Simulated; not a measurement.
# CH3ClInO radical: a spread of methods and bases

How do the results and run time of CH3ClInO radical respond when the settings are drawn wide?

Computed with an electronic-structure code, Gaussian basis. Level: the settings change from run to run.

1 further run of the same task is left out (for a known fault of the program). Runs told in other sessions of the task aren't counted.

## Step 1: The geometry

An earlier PBE0-D4 in a triple-zeta def2 set relaxation fixed the geometry. In takes a core potential in def2 sets; no spin-orbit term is included.

SMILES `C[O][In][Cl]`, 7 atoms, charge 0, spin multiplicity 2.

Atoms are counted from 1 here; the program's logs count them from 0.

Bond lengths: C1–O2 1.400 Å, C1–H5 1.096 Å, C1–H6 1.097 Å, C1–H7 1.097 Å, O2–In3 2.013 Å, In3–Cl4 2.359 Å. Angles: O2–C1–H5 107.5°, O2–C1–H6 112.9°, O2–C1–H7 112.9°, H5–C1–H6 107.5°, H5–C1–H7 107.5°, H6–C1–H7 108.3°, C1–O2–In3 126.3°, O2–In3–Cl4 113.7°.

## Step 2: SVWN5/def2-TZVPP

File in.yaml:

```yaml
crystal:
  periodic: [false, false, false]
  atoms:
    - {symbol: C, position_ang: [0.091302, 1.144393, 0.187160]}
    - {symbol: O, position_ang: [-0.344456, -0.082417, -0.327069]}
    - {symbol: In, position_ang: [0.367579, -1.900771, 0.162841]}
    - {symbol: Cl, position_ang: [-0.700300, -3.673166, -0.970944]}
    - {symbol: H, position_ang: [-0.501133, 1.932361, -0.292196]}
    - {symbol: H, position_ang: [-0.060247, 1.231294, 1.270344]}
    - {symbol: H, position_ang: [1.147257, 1.348317, -0.030134]}
basis:
  gaussian: {orbitals: def2-TZVPP}
magnetization: {spin_polarized: true, initial_magnetization: 1}
hamiltonian: {xc: {name: SVWN5}}
```

Command:

```sh
$ dft run in.yaml --threads 4 --pin off --events-out ev --progress --plain --max-ram 10444MiB
```

Log:

```text
Functional definition: SVWN5
  name "SVWN5"
  cite "Dirac, Proc. Camb. Phil. Soc. 26, 376 (1930) doi:10.1017/S0305004100016108"
  cite "Slater, Phys. Rev. 81, 385 (1951) doi:10.1103/PhysRev.81.385"
  cite "Vosko, Wilk & Nusair, Can. J. Phys. 58, 1200 (1980) doi:10.1139/p80-159"
  exchange = slater_x
  correlation = vwn5_c
1190 factors; their error is unknown
mean field evaluation 1: about -20746.4629 eV, gradient 5.3e1 eV
mean field evaluation 2: about -20562.6589 eV, gradient 1.6e2 eV
mean field evaluation 4: about -20756.8303 eV, gradient 2.1e1 eV
mean field evaluation 8: about -20758.7165 eV, gradient 4.7e-1 eV
mean field evaluation 16: about -20758.6958 eV, gradient 6.3e-4 eV
mean field -20758.69575732 eV, -762.8679983320 hartree, gradient 6.5e-6 eV, S^2 0.751478; 1 other end points of the search recorded, 0 dependent functions left out
reference -20758.69580556 eV, -762.8680001050 hartree; 28, 27 occupied and 168, 169 virtual orbitals, 1190 factors
Total energy: -20758.69580556 eV, -762.8680001050 hartree
```

It took 1.7 s on 4 threads of Intel Xeon at 2.60GHz, shared host; peak memory 0.27 GiB.

⟨S²⟩ 0.751.

## Step 3: wPBEh/def2-SVPD

Options: multiplicity 4, atoms shaken by 0.08 Å, density fitting with def2-universal-jkfit, finite nuclei.

File in.yaml:

```yaml
crystal:
  periodic: [false, false, false]
  atoms:
    - {symbol: C, position_ang: [0.123901, 1.245271, 0.165392]}
    - {symbol: O, position_ang: [-0.460458, -0.091496, -0.275596]}
    - {symbol: In, position_ang: [0.389203, -1.949713, 0.325348]}
    - {symbol: Cl, position_ang: [-0.611844, -3.744566, -1.051892]}
    - {symbol: H, position_ang: [-0.354858, 1.895644, -0.410715]}
    - {symbol: H, position_ang: [-0.017689, 1.241968, 1.381103]}
    - {symbol: H, position_ang: [1.114570, 1.305820, 0.076683]}
basis:
  gaussian: {orbitals: def2-SVPD, fitting: {mean_field: def2-universal-jkfit}, nuclear_model: gaussian}
magnetization: {spin_polarized: true, initial_magnetization: 3}
hamiltonian: {xc: {name: wPBEh}}
output: {forces: true}
```

The command is unchanged.

Log:

```text
Functional definition: wPBEh
  name "wPBEh"
  cite "Heyd, Scuseria & Ernzerhof, J. Chem. Phys. 118, 8207 (2003) doi:10.1063/1.1564060"
  cite "Krukau, Vydrov, Izmaylov & Scuseria, J. Chem. Phys. 125, 224106 (2006) doi:10.1063/1.2404663"
  cite "Heyd & Scuseria, J. Chem. Phys. 120, 7274 (2004) doi:10.1063/1.1668634"
  cite "Ernzerhof & Perdew, J. Chem. Phys. 109, 3313 (1998) doi:10.1063/1.476928"
  cite "Perdew, Burke & Ernzerhof, Phys. Rev. Lett. 77, 3865 (1996) doi:10.1103/PhysRevLett.77.3865"
  parent pbe
  parameter a = 0.25
  parameter omega = 0.11/bohr
  exchange = wpbe_x - a*pbe_x_sr(omega) + a*exact_x_sr(omega)
  correlation = pbe_c
552 factors; integrals over basis functions are off by at most 3.3e-1 eV
552 factors; integrals over basis functions are off by at most 2.5e-7 eV
mean field evaluation 1: about -20788.6035 eV, gradient 5.8e1 eV
mean field evaluation 2: about -20428.5043 eV, gradient 1.8e2 eV
mean field evaluation 4: about -20810.1795 eV, gradient 1.8e1 eV
mean field evaluation 8: about -20812.2641 eV, gradient 5.5e-1 eV
mean field evaluation 16: about -20812.2710 eV, gradient 3.3e-3 eV
mean field evaluation 32: about -20810.5039 eV, gradient 6.6e0 eV
mean field -20812.27099855 eV, -764.8368521328 hartree, gradient 1.2e-5 eV, S^2 3.757764; 7 other end points of the search recorded, 0 dependent functions left out
the calculation of the forces begins
reference -20812.27104777 eV, -764.8368539417 hartree; 29, 26 occupied and 97, 100 virtual orbitals, 552 factors
Total energy: -20812.27104777 eV, -764.8368539417 hartree
Atom 0 at     0.123901     1.245271     0.165392 Å, force    -3.696218    -5.954830     4.418632 eV/Å
Atom 1 at    -0.460458    -0.091496    -0.275596 Å, force     0.866839     4.295177     0.559565 eV/Å
Atom 2 at     0.389203    -1.949713     0.325348 Å, force     0.658623    -2.040115     0.349917 eV/Å
Atom 3 at    -0.611844    -3.744566    -1.051892 Å, force     0.169091     0.386609     0.250116 eV/Å
Atom 4 at    -0.354858     1.895644    -0.410715 Å, force    -2.503972     3.535971    -2.048093 eV/Å
Atom 5 at    -0.017689     1.241968     1.381103 Å, force    -0.269298     0.173167    -2.776454 eV/Å
Atom 6 at     1.114570     1.305820     0.076683 Å, force     4.774934    -0.395978    -0.753682 eV/Å
Dipole moment:     0.243224     1.514959     0.370614 e Å
```

It took 6.5 s on 4 threads of Intel Xeon at 2.60GHz, shared host; peak memory 0.49 GiB.

Largest force 8.285 eV/Å, dipole 7.58 D, ⟨S²⟩ 3.758.

## Step 4: PBEsol/def2-SVP

Set apart from the defaults: D4 dispersion.

File in.yaml:

```yaml
crystal:
  periodic: [false, false, false]
  atoms:
    - {symbol: C, position_ang: [0.091302, 1.144393, 0.187160]}
    - {symbol: O, position_ang: [-0.344456, -0.082417, -0.327069]}
    - {symbol: In, position_ang: [0.367579, -1.900771, 0.162841]}
    - {symbol: Cl, position_ang: [-0.700300, -3.673166, -0.970944]}
    - {symbol: H, position_ang: [-0.501133, 1.932361, -0.292196]}
    - {symbol: H, position_ang: [-0.060247, 1.231294, 1.270344]}
    - {symbol: H, position_ang: [1.147257, 1.348317, -0.030134]}
basis:
  gaussian: {orbitals: def2-SVP}
magnetization: {spin_polarized: true, initial_magnetization: 1}
hamiltonian: {xc: {name: PBEsol}, dispersion: d4}
output: {forces: true}
```

The command is unchanged.

Log:

```text
Functional definition: PBEsol
  name "PBEsol"
  cite "Perdew et al., Phys. Rev. Lett. 100, 136406 (2008) doi:10.1103/PhysRevLett.100.136406"
  cite "Perdew, Burke & Ernzerhof, Phys. Rev. Lett. 77, 3865 (1996) doi:10.1103/PhysRevLett.77.3865"
  parent pbesol
  exchange = pbesol_x
  correlation = pbesol_c
986 factors; their error is unknown
mean field evaluation 1: about -20770.2076 eV, gradient 4.3e1 eV
mean field evaluation 2: about -20617.7462 eV, gradient 1.4e2 eV
mean field evaluation 4: about -20777.2556 eV, gradient 1.9e1 eV
mean field evaluation 8: about -20779.0288 eV, gradient 1.8e-1 eV
mean field evaluation 16: about -20778.9935 eV, gradient 3.3e-4 eV
mean field -20778.99350469 eV, -763.6139267897 hartree, gradient 3.2e-5 eV, S^2 0.752220; 1 other end points of the search recorded, 0 dependent functions left out
the calculation of the forces begins
reference -20778.99354619 eV, -763.6139283146 hartree; 28, 27 occupied and 59, 60 virtual orbitals, 986 factors
Total energy: -20779.04053684 eV, -763.6156551893 hartree
Atom 0 at     0.091302     1.144393     0.187160 Å, force    -0.172676    -0.796483    -0.229150 eV/Å
Atom 1 at    -0.344456    -0.082417    -0.327069 Å, force    -0.235921     0.547272    -0.169056 eV/Å
Atom 2 at     0.367579    -1.900771     0.162841 Å, force     0.408826    -0.323737     0.345366 eV/Å
Atom 3 at    -0.700300    -3.673166    -0.970944 Å, force    -0.185438    -0.275723    -0.194463 eV/Å
Atom 4 at    -0.501133     1.932361    -0.292196 Å, force    -0.341005     0.504758    -0.271482 eV/Å
Atom 5 at    -0.060247     1.231294     1.270344 Å, force    -0.094386     0.138276     0.645270 eV/Å
Atom 6 at     1.147257     1.348317    -0.030134 Å, force     0.620600     0.205638    -0.126485 eV/Å
Dipole moment:     0.367716     0.427904     0.375478 e Å
```

Run time: 1.4 s. Hardware: 4 threads of Intel Xeon at 2.60GHz, shared host.

Largest force 0.847 eV/Å, dipole 3.26 D, ⟨S²⟩ 0.752.

## Step 5: BCCD(T)/def2-mTZVP

in.yaml: that of step 4 with these lines changed.

```diff
@@ -11,5 +11,5 @@
 basis:
-  gaussian: {orbitals: def2-SVP}
+  gaussian: {orbitals: def2-mTZVP}
 magnetization: {spin_polarized: true, initial_magnetization: 1}
-hamiltonian: {xc: {name: PBEsol}, dispersion: d4}
-output: {forces: true}
+hamiltonian: {xc: {name: HF}}
+correlation: {method: bccd_t}
```

Same command.

Log:

```text
Functional definition: HF
  name "HF"
  cite "Fock, Z. Phys. 61, 126 (1930) doi:10.1007/BF01340294"
  parent pbe
  exchange = exact_x
  correlation = 0
1118 factors; integrals over basis functions are off by at most 1.1e-3 eV
mean field evaluation 1: about -20765.6395 eV, gradient 2.8e1 eV
mean field evaluation 2: about -20765.7298 eV, gradient 2.8e1 eV
mean field evaluation 4: about -20769.6093 eV, gradient 3.1e0 eV
mean field evaluation 8: about -20769.7517 eV, gradient 2.1e-1 eV
mean field evaluation 16: about -20765.6416 eV, gradient 2.8e1 eV
mean field evaluation 32: about -20767.8434 eV, gradient 7.8e-1 eV
mean field evaluation 64: about -20766.1386 eV, gradient 8.2e0 eV
mean field evaluation 96: about -20765.2374 eV, gradient 3.5e-1 eV
mean field -20769.75323671 eV, -763.2743532046 hartree, gradient 2.5e-6 eV, S^2 0.764678; 1 other end points of the search recorded, 0 dependent functions left out
determinant -20769.75323671 eV, -763.2743532046 hartree, with singles and doubles -20786.30344871 eV, -763.8825622777 hartree
determinant -20767.86459098 eV, -763.2049467544 hartree, with singles and doubles -20783.94171548 eV, -763.7957701823 hartree
11 core orbitals not correlated: weight in the atoms' cores, before any rotation towards them, 1.000 or more for the frozen orbitals, at most 0.000 for the correlated occupied ones
reference -20769.75323671 eV, -763.2743532046 hartree; 17, 16 occupied and 82, 83 virtual orbitals, 1118 factors
second order -15.80109278 eV of doubles, -0.00000000 eV of singles
cycle   1  -16.49232019 eV  change   -3.4e-1 eV  update   3.2e-2
cycle   2  -16.52595697 eV  change   -3.4e-2 eV  update   9.4e-3
cycle   3  -16.52524343 eV  change    7.1e-4 eV  update   5.0e-3
cycle   4  -16.52341889 eV  change    1.8e-3 eV  update   2.2e-3
cycle   5  -16.52371063 eV  change   -2.9e-4 eV  update   1.3e-3
cycle   6  -16.52360557 eV  change    1.1e-4 eV  update   7.2e-4
cycle   7  -16.52371104 eV  change   -1.1e-4 eV  update   3.6e-4
cycle   8  -16.52385853 eV  change   -1.5e-4 eV  update   2.1e-4
cycle   9  -16.52382248 eV  change    3.6e-5 eV  update   1.0e-4
cycle  10  -16.52380154 eV  change    2.1e-5 eV  update   4.5e-5
cycle  11  -16.52380187 eV  change   -3.2e-7 eV  update   1.9e-5
perturbative correction -0.62999955 eV, -0.0231520565 hartree
Total energy: -20786.90703812 eV, -763.9047437794 hartree
```

It took 29 s on 4 threads of Intel Xeon at 2.60GHz, shared host; peak memory 1.6 GiB.

⟨S²⟩ 0.765.

## Step 6: PBE-QIDH/ANO-RCC-VTZP

in.yaml: that of step 5 with these lines changed.

```diff
@@ -11,5 +11,5 @@
 basis:
-  gaussian: {orbitals: def2-mTZVP}
+  gaussian: {orbitals: ANO-RCC-VTZP}
 magnetization: {spin_polarized: true, initial_magnetization: 1}
-hamiltonian: {xc: {name: HF}}
-correlation: {method: bccd_t}
+hamiltonian: {xc: {name: PBE-QIDH}}
+output: {forces: true}
```

Same command.

Log:

```text
Functional definition: PBE-QIDH
  name "PBE-QIDH"
  cite "Brémond, Sancho-García, Pérez-Jiménez & Adamo, J. Chem. Phys. 141, 031101 (2014) doi:10.1063/1.4890314"
  cite "Perdew, Burke & Ernzerhof, Phys. Rev. Lett. 77, 3865 (1996) doi:10.1103/PhysRevLett.77.3865"
  parameter a = 3^(-1/3)
  parameter c = 1/3
  exchange = (1 - a)*pbe_x + a*exact_x
  correlation = (1 - c)*pbe_c + c*(mp2_os + mp2_ss)
1373 factors; integrals over basis functions are off by at most 1.2e-3 eV
mean field evaluation 1: about -175676.3027 eV, gradient 3.3e1 eV
mean field evaluation 2: about -175676.3562 eV, gradient 3.3e1 eV
mean field evaluation 4: about -175681.0660 eV, gradient 5.2e0 eV
mean field evaluation 8: about -175681.2284 eV, gradient 5.4e-1 eV
mean field evaluation 16: about -175681.2343 eV, gradient 4.9e-3 eV
mean field -175681.23427587 eV, -6456.1662786206 hartree, gradient 5.6e-6 eV, S^2 0.762598; 0 other end points of the search recorded, 0 dependent functions left out
25 core orbitals not correlated: weight in the atoms' cores, before any rotation towards them, 1.000 or more for the frozen orbitals, at most 0.000 for the correlated occupied ones
reference -175681.23430101 eV, -6456.1662795446 hartree; 17, 16 occupied and 162, 163 virtual orbitals, 1373 factors
second order -32.60037116 eV of doubles, -0.00000000 eV of singles
the calculation of the forces begins
Total energy: -175692.10109140 eV, -6456.5656267255 hartree
Relativity: scalar
Atom 0 at     0.091302     1.144393     0.187160 Å, force     0.037901     0.241814     0.058209 eV/Å
Atom 1 at    -0.344456    -0.082417    -0.327069 Å, force     0.160419    -0.421311     0.108367 eV/Å
Atom 2 at     0.367579    -1.900771     0.162841 Å, force    -0.288773     0.255337    -0.240940 eV/Å
Atom 3 at    -0.700300    -3.673166    -0.970944 Å, force     0.127917     0.208099     0.135012 eV/Å
Atom 4 at    -0.501133     1.932361    -0.292196 Å, force     0.127303    -0.175044     0.102770 eV/Å
Atom 5 at    -0.060247     1.231294     1.270344 Å, force     0.035275    -0.042053    -0.207994 eV/Å
Atom 6 at     1.147257     1.348317    -0.030134 Å, force    -0.200041    -0.066842     0.044576 eV/Å
Dipole moment:     0.498407     0.340766     0.487175 e Å
```

It took 40 s on 4 threads of Intel Xeon at 2.60GHz, shared host; peak memory 1.2 GiB.

Largest force 0.464 eV/Å, dipole 3.73 D, ⟨S²⟩ 0.763.

## Step 7: PBEsol/def2-TZVPD

Set apart from the defaults: multiplicity 4, atoms shaken by 0.08 Å, D3(BJ) with three-body dispersion.

File in.yaml:

```yaml
crystal:
  periodic: [false, false, false]
  atoms:
    - {symbol: C, position_ang: [0.010290, 1.126814, 0.146930]}
    - {symbol: O, position_ang: [-0.428794, 0.025592, -0.403725]}
    - {symbol: In, position_ang: [0.403064, -1.867537, 0.166071]}
    - {symbol: Cl, position_ang: [-0.595365, -3.608676, -0.997549]}
    - {symbol: H, position_ang: [-0.389791, 1.982622, -0.310762]}
    - {symbol: H, position_ang: [-0.096121, 1.266054, 1.378514]}
    - {symbol: H, position_ang: [1.203545, 1.351941, -0.013706]}
basis:
  gaussian: {orbitals: def2-TZVPD}
magnetization: {spin_polarized: true, initial_magnetization: 3}
hamiltonian: {xc: {name: PBEsol}, dispersion: d3bjatm}
```

Same command.

Log:

```text
Functional definition: PBEsol
  name "PBEsol"
  cite "Perdew et al., Phys. Rev. Lett. 100, 136406 (2008) doi:10.1103/PhysRevLett.100.136406"
  cite "Perdew, Burke & Ernzerhof, Phys. Rev. Lett. 77, 3865 (1996) doi:10.1103/PhysRevLett.77.3865"
  parent pbesol
  exchange = pbesol_x
  correlation = pbesol_c
1222 factors; their error is unknown
mean field evaluation 1: about -20766.7827 eV, gradient 5.4e1 eV
mean field evaluation 2: about -20479.8272 eV, gradient 1.8e2 eV
mean field evaluation 4: about -20773.5046 eV, gradient 3.5e1 eV
mean field evaluation 8: about -20778.1877 eV, gradient 2.3e1 eV
mean field evaluation 16: about -20782.7062 eV, gradient 5.0e-1 eV
mean field evaluation 32: about -20781.9325 eV, gradient 6.1e0 eV
mean field evaluation 64: about -20780.1060 eV, gradient 6.3e0 eV
mean field -20782.70818688 eV, -763.7504388423 hartree, gradient 9.0e-6 eV, S^2 3.754411; 8 other end points of the search recorded, 0 dependent functions left out
reference -20782.70825412 eV, -763.7504413134 hartree; 29, 26 occupied and 177, 180 virtual orbitals, 1222 factors
Total energy: -20782.76722672 eV, -763.7526085164 hartree
```

Wall time 12 s (4 threads of Intel Xeon at 2.60GHz, shared host); peak memory 0.46 GiB.

⟨S²⟩ 3.754.

## Step 8: r2SCAN/def2-SVP

This run has high accuracy.

File in.yaml:

```yaml
crystal:
  periodic: [false, false, false]
  atoms:
    - {symbol: C, position_ang: [0.091302, 1.144393, 0.187160]}
    - {symbol: O, position_ang: [-0.344456, -0.082417, -0.327069]}
    - {symbol: In, position_ang: [0.367579, -1.900771, 0.162841]}
    - {symbol: Cl, position_ang: [-0.700300, -3.673166, -0.970944]}
    - {symbol: H, position_ang: [-0.501133, 1.932361, -0.292196]}
    - {symbol: H, position_ang: [-0.060247, 1.231294, 1.270344]}
    - {symbol: H, position_ang: [1.147257, 1.348317, -0.030134]}
basis:
  gaussian: {orbitals: def2-SVP}
magnetization: {spin_polarized: true, initial_magnetization: 1}
hamiltonian: {xc: {name: r2SCAN}}
accuracy: high
output: {forces: true}
```

Launched as before.

Log:

```text
Functional definition: r2SCAN
  name "r2SCAN"
  cite "Furness, Kaplan, Ning, Perdew & Sun, J. Phys. Chem. Lett. 11, 8208 (2020) doi:10.1021/acs.jpclett.0c02405"
  cite "Furness, Kaplan, Ning, Perdew & Sun, J. Phys. Chem. Lett. 11, 9248 (2020) doi:10.1021/acs.jpclett.0c03077"
  parent r2scan
  parameter k0 = 0.174
  parameter k1 = 0.065
  parameter a1 = 4.9479
  exchange = r2scan_x(k0 = k0, k1 = k1, a1 = a1)
  correlation = r2scan_c
2014 factors; integrals over basis functions are off by at most 4.0e-9 eV
mean field evaluation 1: about -20815.6304 eV, gradient 4.0e1 eV
mean field evaluation 2: about -20691.6570 eV, gradient 1.4e2 eV
mean field evaluation 4: about -20822.1272 eV, gradient 1.6e1 eV
mean field evaluation 8: about -20823.3668 eV, gradient 4.8e-1 eV
mean field evaluation 16: about -20823.3657 eV, gradient 4.0e-4 eV
mean field -20823.36565047 eV, -765.2445730707 hartree, gradient 9.1e-8 eV, S^2 0.755852; 0 other end points of the search recorded, 0 dependent functions left out
the calculation of the forces begins
reference -20823.36565642 eV, -765.2445732893 hartree; 28, 27 occupied and 59, 60 virtual orbitals, 2014 factors
Total energy: -20823.36565642 eV, -765.2445732893 hartree
Atom 0 at     0.091302     1.144393     0.187160 Å, force    -0.091011    -0.308784    -0.109798 eV/Å
Atom 1 at    -0.344456    -0.082417    -0.327069 Å, force    -0.202119     0.339047    -0.156774 eV/Å
Atom 2 at     0.367579    -1.900771     0.162841 Å, force     0.389593    -0.197650     0.339044 eV/Å
Atom 3 at    -0.700300    -3.673166    -0.970944 Å, force    -0.201805    -0.273585    -0.209280 eV/Å
Atom 4 at    -0.501133     1.932361    -0.292196 Å, force    -0.157174     0.252977    -0.123159 eV/Å
Atom 5 at    -0.060247     1.231294     1.270344 Å, force    -0.046976     0.077755     0.322772 eV/Å
Atom 6 at     1.147257     1.348317    -0.030134 Å, force     0.309491     0.110240    -0.062806 eV/Å
Dipole moment:     0.412570     0.426230     0.416308 e Å
```

Run time: 8.5 s. Hardware: 4 threads of Intel Xeon at 2.60GHz, shared host; peak memory 0.49 GiB.

Largest force 0.553 eV/Å, dipole 3.48 D, ⟨S²⟩ 0.756.

## Step 9: All runs side by side

```
                level  charge  multiplicity  geometry  functions  energy (eV)   time
     SVWN5/def2-TZVPP       0             2   relaxed        196   -20758.696  1.7 s
      wPBEh/def2-SVPD       0             4    shaken        126   -20812.271  6.5 s
      PBEsol/def2-SVP       0             2   relaxed         87   -20779.041  1.4 s
   BCCD(T)/def2-mTZVP       0             2   relaxed        110   -20786.907   29 s
PBE-QIDH/ANO-RCC-VTZP       0             2   relaxed        204  -175692.101   40 s
    PBEsol/def2-TZVPD       0             4    shaken        206   -20782.767   12 s
      r2SCAN/def2-SVP       0             2   relaxed         87   -20823.366  8.5 s
```

## Step 10: Outcome

| quantity | value |
| --- | --- |
| runs | 7 |
| quickest | PBEsol/def2-SVP, 1.4 s |
| slowest | PBE-QIDH/ANO-RCC-VTZP, 40 s |
| spread of total energies, same state and geometry | 154933.4 eV |
| dipole, same state and geometry | 3.26 to 3.73 D |

**Reading.** PBE-QIDH/ANO-RCC-VTZP took 29 times as long as PBEsol/def2-SVP. The jobs differ in tasks and options as well as level. Total energies at one charge and spin differ by 154933 eV between levels, so only differences within one level mean anything. Some of these runs are scalar-relativistic and others not, which shifts the totals of all-electron atoms past neon by several eV an atom and more; core potentials, where a basis has them, take the core out of the total altogether. At the PBE0-D4/def2-TZVP geometry and in the same state, the sound runs without point charges leave forces up to 0.85 eV/Å (PBEsol/def2-SVP). At that geometry and state the dipole changes by 14 % between the lowest and highest value.
